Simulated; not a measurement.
# Nb3Cl8 (P-3m1): which magnetic order lies lowest, part 2 of 2

Aim: at the geometry relaxed with parallel moments, start Nb3Cl8 (P-3m1) in several magnetic orders and compare their energies.

DFT PBE, scalar-relativistic, plane waves, PAW. Earlier steps stand in the parts before. The runs add the D3(BJ) dispersion term to the functional named.

### 5 Ferrimagnetic, in the cell as typed

input.yaml

```yaml
crystal:
  lattice:
    - [6.7280155458, 0.0, 0.0]
    - [-3.3640077729, 5.8266323798, 0.0]
    - [0.0, 0.0, 12.2399201235]
  atoms:
    - { symbol: Nb, position: [0.5276925107, 0.0553850214, 0.2461141942], spin: 2.0 }
    - { symbol: Nb, position: [0.9446149786, 0.4723074893, 0.2461141942], spin: 2.0 }
    - { symbol: Nb, position: [0.5276925107, 0.4723074893, 0.2461141942], spin: -2.0 }
    - { symbol: Nb, position: [0.4723074893, 0.9446149786, 0.7538858058], spin: 2.0 }
    - { symbol: Nb, position: [0.4723074893, 0.5276925107, 0.7538858058], spin: -2.0 }
    - { symbol: Nb, position: [0.0553850214, 0.5276925107, 0.7538858058], spin: 2.0 }
    - { symbol: Cl, position: [0.6666666667, 0.3333333333, 0.0974633178] }
    - { symbol: Cl, position: [0.3333333333, 0.6666666667, 0.9025366822] }
    - { symbol: Cl, position: [0.3333333333, 0.6666666667, 0.3564558678] }
    - { symbol: Cl, position: [0.6666666667, 0.3333333333, 0.6435441322] }
    - { symbol: Cl, position: [0.6716413305, 0.8358206653, 0.1355439656] }
    - { symbol: Cl, position: [0.1641793347, 0.8358206653, 0.1355439656] }
    - { symbol: Cl, position: [0.1641793347, 0.3283586695, 0.1355439656] }
    - { symbol: Cl, position: [0.8358206653, 0.1641793347, 0.8644560344] }
    - { symbol: Cl, position: [0.3283586695, 0.1641793347, 0.8644560344] }
    - { symbol: Cl, position: [0.8358206653, 0.6716413305, 0.8644560344] }
    - { symbol: Cl, position: [0.3358457887, 0.1679228944, 0.3799788856] }
    - { symbol: Cl, position: [0.8320771056, 0.1679228944, 0.3799788856] }
    - { symbol: Cl, position: [0.8320771056, 0.6641542113, 0.3799788856] }
    - { symbol: Cl, position: [0.1679228944, 0.8320771056, 0.6200211144] }
    - { symbol: Cl, position: [0.6641542113, 0.8320771056, 0.6200211144] }
    - { symbol: Cl, position: [0.1679228944, 0.3358457887, 0.6200211144] }
basis:
  ecutwfc: 420
  ecutrho_ratio: 4
kpoints:
  mp_grid: { grid: [6, 6, 4] }
hamiltonian:
  xc: pbe
  dispersion: d3bj
scf:
  occupations: { method: gaussian, width: 0.05 }
  lower_state_search: "off"
output:
  forces: true
  stress: true
  eigenvalues: true
  populations: true
magnetization:
  spin_polarized: true
```

Started as:

```sh
dft run input.yaml --threads 8 --pin off --max-ram 22528MiB --backend cpu --events-out ev --progress --plain --runs-dir out
```

The program printed (excerpt; [...] marks lines left out):

```text
Warning: RAYON_NUM_THREADS=8 ignored (pool sized by the plan → 8); use --threads N
[...]
Pseudopotentials: kind: paw
Pseudopotential: Nb, paw, valence charge 13, recommended cutoff 420 eV (normal), Nb.paw
Pseudopotential: Cl, paw, valence charge 7, recommended cutoff 420 eV (normal), Cl.paw
Functional definition: PBE
[...]
Crystal: 22 atoms, lattice volume = 479.825 Å³
Basis set: ecut = 420 eV, 9425 PW (Γ), exchange–correlation on 90×90×180 points (8 copies of the dense FFT grid, shifted against one another)
Bands: 123, of which v1, the nominal top of the filled ones, is band 95 counted from 1 (94 counted from 0)
Symmetry: 4 space group operations
Space group: C2/m (ITA 12), of the structure as read, at distance tolerance 7.8e-5 Å
Magnetic group: BNS 12.58 (UNI 65), of the structure as read, at distance tolerance 7.8e-5 Å
k-points: 47 of 144
[...]
Starting moments: Σ|m| = 12 μB on 6 of 22 sites
[...]
        0.000012      -0.000007      -0.000315
  P = ⅓ Tr σ = -0.0001 GPa (-0.001 kbar)
--- Band table (eV; the first three rows and the last of 94) ---
[...]
--- Löwdin populations: 22 sites ---
  site symbol       q [e]    m [muB]
     0     Nb     12.4307     0.2619
     1     Nb     12.4307     0.2619
     2     Nb     12.4308     0.2619
     3     Nb     12.4307     0.2619
     4     Nb     12.4308     0.2619
     5     Nb     12.4307     0.2619
     6     Cl      6.9228    -0.0052
     7     Cl      6.9228    -0.0052
     8     Cl      7.1945    -0.0026
     9     Cl      7.1945    -0.0026
    10     Cl      7.2354     0.0114
    11     Cl      7.2354     0.0114
    12     Cl      7.2354     0.0114
    13     Cl      7.2354     0.0114
    14     Cl      7.2354     0.0114
    15     Cl      7.2354     0.0114
    16     Cl      7.1249     0.0493
    17     Cl      7.1249     0.0493
    18     Cl      7.1249     0.0493
    19     Cl      7.1249     0.0493
    20     Cl      7.1249     0.0493
    21     Cl      7.1249     0.0493
  spilling = 0.005362 (of n_electrons = 190.000000)
```

Run time: 58 s. Hardware: 8 threads of Intel Xeon Platinum 8488C (Sapphire Rapids), shared host; peak memory 4.8 GiB.

In short: volume 21.810 Å³/atom, pressure 0.00 GPa, mesh gap 0.08 eV, moments in the atoms' spheres Nb 0.17 μB.

In this order, neighbours among magnetic atoms: 0.666667 of 2 parallel, 0.666667 of 2 parallel (shell by shell, nearest first).

### 6 No spin polarisation

Edit input.yaml of step 5 so:

```diff
@@ -6,8 +6,8 @@
   atoms:
-    - { symbol: Nb, position: [0.5276925107, 0.0553850214, 0.2461141942], spin: 2.0 }
-    - { symbol: Nb, position: [0.9446149786, 0.4723074893, 0.2461141942], spin: 2.0 }
-    - { symbol: Nb, position: [0.5276925107, 0.4723074893, 0.2461141942], spin: -2.0 }
-    - { symbol: Nb, position: [0.4723074893, 0.9446149786, 0.7538858058], spin: 2.0 }
-    - { symbol: Nb, position: [0.4723074893, 0.5276925107, 0.7538858058], spin: -2.0 }
-    - { symbol: Nb, position: [0.0553850214, 0.5276925107, 0.7538858058], spin: 2.0 }
+    - { symbol: Nb, position: [0.5276925107, 0.0553850214, 0.2461141942] }
+    - { symbol: Nb, position: [0.9446149786, 0.4723074893, 0.2461141942] }
+    - { symbol: Nb, position: [0.5276925107, 0.4723074893, 0.2461141942] }
+    - { symbol: Nb, position: [0.4723074893, 0.9446149786, 0.7538858058] }
+    - { symbol: Nb, position: [0.4723074893, 0.5276925107, 0.7538858058] }
+    - { symbol: Nb, position: [0.0553850214, 0.5276925107, 0.7538858058] }
     - { symbol: Cl, position: [0.6666666667, 0.3333333333, 0.0974633178] }
@@ -38,3 +38,2 @@
   occupations: { method: gaussian, width: 0.05 }
-  lower_state_search: "off"
 output:
@@ -43,4 +42 @@
   eigenvalues: true
-  populations: true
-magnetization:
-  spin_polarized: true
```

Started as:

```sh
dft run input.yaml --threads 8 --pin off --max-ram 22528MiB --backend cpu --events-out ev --progress --plain --runs-dir out
```

The program printed (excerpt; [...] marks lines left out):

```text
Warning: RAYON_NUM_THREADS=8 ignored (pool sized by the plan → 8); use --threads N
[...]
Pseudopotentials: kind: paw
Pseudopotential: Nb, paw, valence charge 13, recommended cutoff 420 eV (normal), Nb.paw
Pseudopotential: Cl, paw, valence charge 7, recommended cutoff 420 eV (normal), Cl.paw
Functional definition: PBE
[...]
Crystal: 22 atoms, lattice volume = 479.825 Å³
Basis set: ecut = 420 eV, 9425 PW (Γ), exchange–correlation on 90×90×180 points (8 copies of the dense FFT grid, shifted against one another)
Bands: 117, of which v1, the nominal top of the filled ones, is band 95 counted from 1 (94 counted from 0)
Symmetry: 12 space group operations
Space group: P-3m1 (ITA 164), of the structure as read, at distance tolerance 7.8e-5 Å
k-points: 24 of 144
[...]
SCF converged after 11 iterations
Free energy (F): -44620.515303 eV
[...]
E sigma→0 (E₀):  -44620.500513 eV
Entropy (-TS):   -0.029580 eV (-1.345 meV/atom)
Fermi energy:    8.084852 eV
[...]
--- Forces (eV/Å), atoms counted from 1 ---
  atom   1  Nb    -0.00000000    -0.02779578    -0.04911092
  atom   2  Nb     0.02407185     0.01389789    -0.04911092
  atom   3  Nb    -0.02407185     0.01389789    -0.04911092
  atom   4  Nb     0.00000000     0.02779578     0.04911092
  atom   5  Nb     0.02407185    -0.01389789     0.04911092
  atom   6  Nb    -0.02407185    -0.01389789     0.04911092
  atom   7  Cl     0.00000000    -0.00000000    -0.00685990
  atom   8  Cl     0.00000000     0.00000000     0.00685990
[...]
--- Stress (GPa, compression-positive) ---
       -0.114897       0.000000       0.000000
        0.000000      -0.114897       0.000000
        0.000000      -0.000000      -0.105051
  P = ⅓ Tr σ = -0.1116 GPa (-1.116 kbar)
--- Band table (eV; the first three rows and the last of 24) ---
[...]
```

Wall time 10 s (8 threads of Intel Xeon Platinum 8488C (Sapphire Rapids), shared host); peak memory 2.8 GiB.

Read off: volume 21.810 Å³/atom, pressure -0.11 GPa, metallic.

### 7 The orders side by side

Orders of one name are numbered as they were run above.

| order | above the lowest (meV/atom) | largest moment (μB) | pressure (GPa) | gap on the mesh (eV) | order kept |
| --- | --- | --- | --- | --- | --- |
| ferromagnetic | 0.3 | 0.17 | 0.0 | 0.08 | yes |
| antiferromagnetic, in the cell as typed (1) | 0.0 | 0.17 | 0.0 | 0.19 | yes |
| antiferromagnetic, in the cell as typed (2) | 0.0 | 0.17 | 0.0 | 0.19 | no |
| antiferromagnetic, in the cell as typed (3) | 0.0 | 0.17 | 0.0 | 0.19 | no |
| ferrimagnetic, in the cell as typed | 0.3 | 0.17 | 0.0 | 0.08 | no |
| no spin polarisation | 5.1 | 0.00 | -0.1 | 0.00 | yes |

The first row is the run of the earlier session that started with parallel moments (-2028.2094 eV/atom).

The work goes on in this order: antiferromagnetic, in the cell as typed (1), the lowest.

### 8 Relaxing the chosen order

Edit input.yaml of step 6 so:

```diff
@@ -6,8 +6,8 @@
   atoms:
-    - { symbol: Nb, position: [0.5276925107, 0.0553850214, 0.2461141942] }
-    - { symbol: Nb, position: [0.9446149786, 0.4723074893, 0.2461141942] }
-    - { symbol: Nb, position: [0.5276925107, 0.4723074893, 0.2461141942] }
-    - { symbol: Nb, position: [0.4723074893, 0.9446149786, 0.7538858058] }
-    - { symbol: Nb, position: [0.4723074893, 0.5276925107, 0.7538858058] }
-    - { symbol: Nb, position: [0.0553850214, 0.5276925107, 0.7538858058] }
+    - { symbol: Nb, position: [0.5276925107, 0.0553850214, 0.2461141942], spin: 0.19 }
+    - { symbol: Nb, position: [0.9446149786, 0.4723074893, 0.2461141942], spin: 0.19 }
+    - { symbol: Nb, position: [0.5276925107, 0.4723074893, 0.2461141942], spin: 0.19 }
+    - { symbol: Nb, position: [0.4723074893, 0.9446149786, 0.7538858058], spin: -0.19 }
+    - { symbol: Nb, position: [0.4723074893, 0.5276925107, 0.7538858058], spin: -0.19 }
+    - { symbol: Nb, position: [0.0553850214, 0.5276925107, 0.7538858058], spin: -0.19 }
     - { symbol: Cl, position: [0.6666666667, 0.3333333333, 0.0974633178] }
@@ -38,2 +38,3 @@
   occupations: { method: gaussian, width: 0.05 }
+  lower_state_search: "off"
 output:
@@ -42 +43,14 @@
   eigenvalues: true
+  populations: true
+magnetization:
+  spin_polarized: true
+relax:
+  f_tol: 0.01
+  max_steps: 30
+  cell: { stress_tol: 0.05 }
+checkpoint:
+  read: start.run
+  write: ck
+  compress: false
+  write_wavefunctions: false
+  write_every: 100000
```

It reads its starting density from start.run, saved by an earlier run on this cell.

Started as:

```sh
dft run input.yaml --threads 8 --pin off --max-ram 22528MiB --backend cpu --events-out ev --progress --plain --runs-dir out
```

The program printed (excerpt; [...] marks lines left out):

```text
Warning: checkpoint.read: spin seed differs: saved 965199b7aca4…, current c3762021f167…; the loaded state replaces the seed-built initial guess (but the starting_ns of a DFT+U solve that opens without the state's occupation matrices), so the run may converge into the producing seed's [...]
Warning: RAYON_NUM_THREADS=8 ignored (pool sized by the plan → 8); use --threads N
[...]
Pseudopotentials: kind: paw
Pseudopotential: Nb, paw, valence charge 13, recommended cutoff 420 eV (normal), Nb.paw
Pseudopotential: Cl, paw, valence charge 7, recommended cutoff 420 eV (normal), Cl.paw
Functional definition: PBE
[...]
Crystal: 22 atoms, lattice volume = 479.825 Å³
Basis set: ecut = 420 eV, 9425 PW (Γ), exchange–correlation on 90×90×180 points (8 copies of the dense FFT grid, shifted against one another)
Bands: 118, of which v1, the nominal top of the filled ones, is band 95 counted from 1 (94 counted from 0)
Symmetry: 6 space group operations
Space group: P3m1 (ITA 156), of the structure as read, at distance tolerance 7.8e-5 Å
[...]
    - { symbol: Cl, position: [0.8320771056333334, 0.6641542112666667, 0.3799788856] }
    - { symbol: Cl, position: [0.16792289436666666, 0.8320771056333334, 0.6200211144] }
    - { symbol: Cl, position: [0.6641542112666667, 0.8320771056333334, 0.6200211144] }
    - { symbol: Cl, position: [0.16792289436666666, 0.3358457887333333, 0.6200211144] }
--- Löwdin populations: 22 sites ---
  site symbol       q [e]    m [muB]
     0     Nb     12.4305     0.2536
     1     Nb     12.4305     0.2536
     2     Nb     12.4305     0.2536
     3     Nb     12.4305    -0.2536
     4     Nb     12.4305    -0.2536
     5     Nb     12.4305    -0.2536
     6     Cl      6.9228    -0.0055
     7     Cl      6.9228     0.0055
     8     Cl      7.1945    -0.0036
     9     Cl      7.1945     0.0036
    10     Cl      7.2355     0.0110
    11     Cl      7.2355     0.0110
    12     Cl      7.2355     0.0110
    13     Cl      7.2355    -0.0110
    14     Cl      7.2355    -0.0110
    15     Cl      7.2355    -0.0110
    16     Cl      7.1249     0.0486
    17     Cl      7.1249     0.0486
    18     Cl      7.1249     0.0486
    19     Cl      7.1249    -0.0486
    20     Cl      7.1249    -0.0486
    21     Cl      7.1249    -0.0486
  spilling = 0.005368 (of n_electrons = 190.000000)
```

It took 58 s on 8 threads of Intel Xeon Platinum 8488C (Sapphire Rapids), shared host; peak memory 3.4 GiB.

How the relaxation went:

| step | energy from step 1 (meV/atom) | largest force component (eV/Å) | pressure (GPa) | volume (Å³/atom) |
| --- | --- | --- | --- | --- |
| 1 | 0.0 | 0.006 | -0.02 | 21.810 |
| 2 | 0.0 | 0.006 | -0.02 | 21.810 |

Step 1 is the start. Step 2 repeats the geometry before it on a plane-wave basis chosen anew for the final cell, which leaves the energy as it was.

Result: volume 21.810 Å³/atom, pressure -0.02 GPa, gap on the mesh 0.19 eV, moments in the atoms' spheres Nb 0.17, -0.17 μB.

### 9 What came out

This closing draws on all 2 parts.

```
                  quantity                                        value
              orders tried                                            6
                    lowest  antiferromagnetic, in the cell as typed (1)
      largest moment there                                      0.17 μB
             next above it                  ferromagnetic, 0.3 meV/atom
volume in the chosen order                   21.81 Å³/atom at -0.02 GPa
```

What this shows: Of the orders that kept their pattern, the lowest is: antiferromagnetic, in the cell as typed (1). The next lies 0.3 meV/atom higher, too close to settle here. Where the order wasn't kept, moments died or turned during the run, so that row belongs to another state than the one started. Only these orders were tried, at zero temperature; the one found in experiment may not be among them.
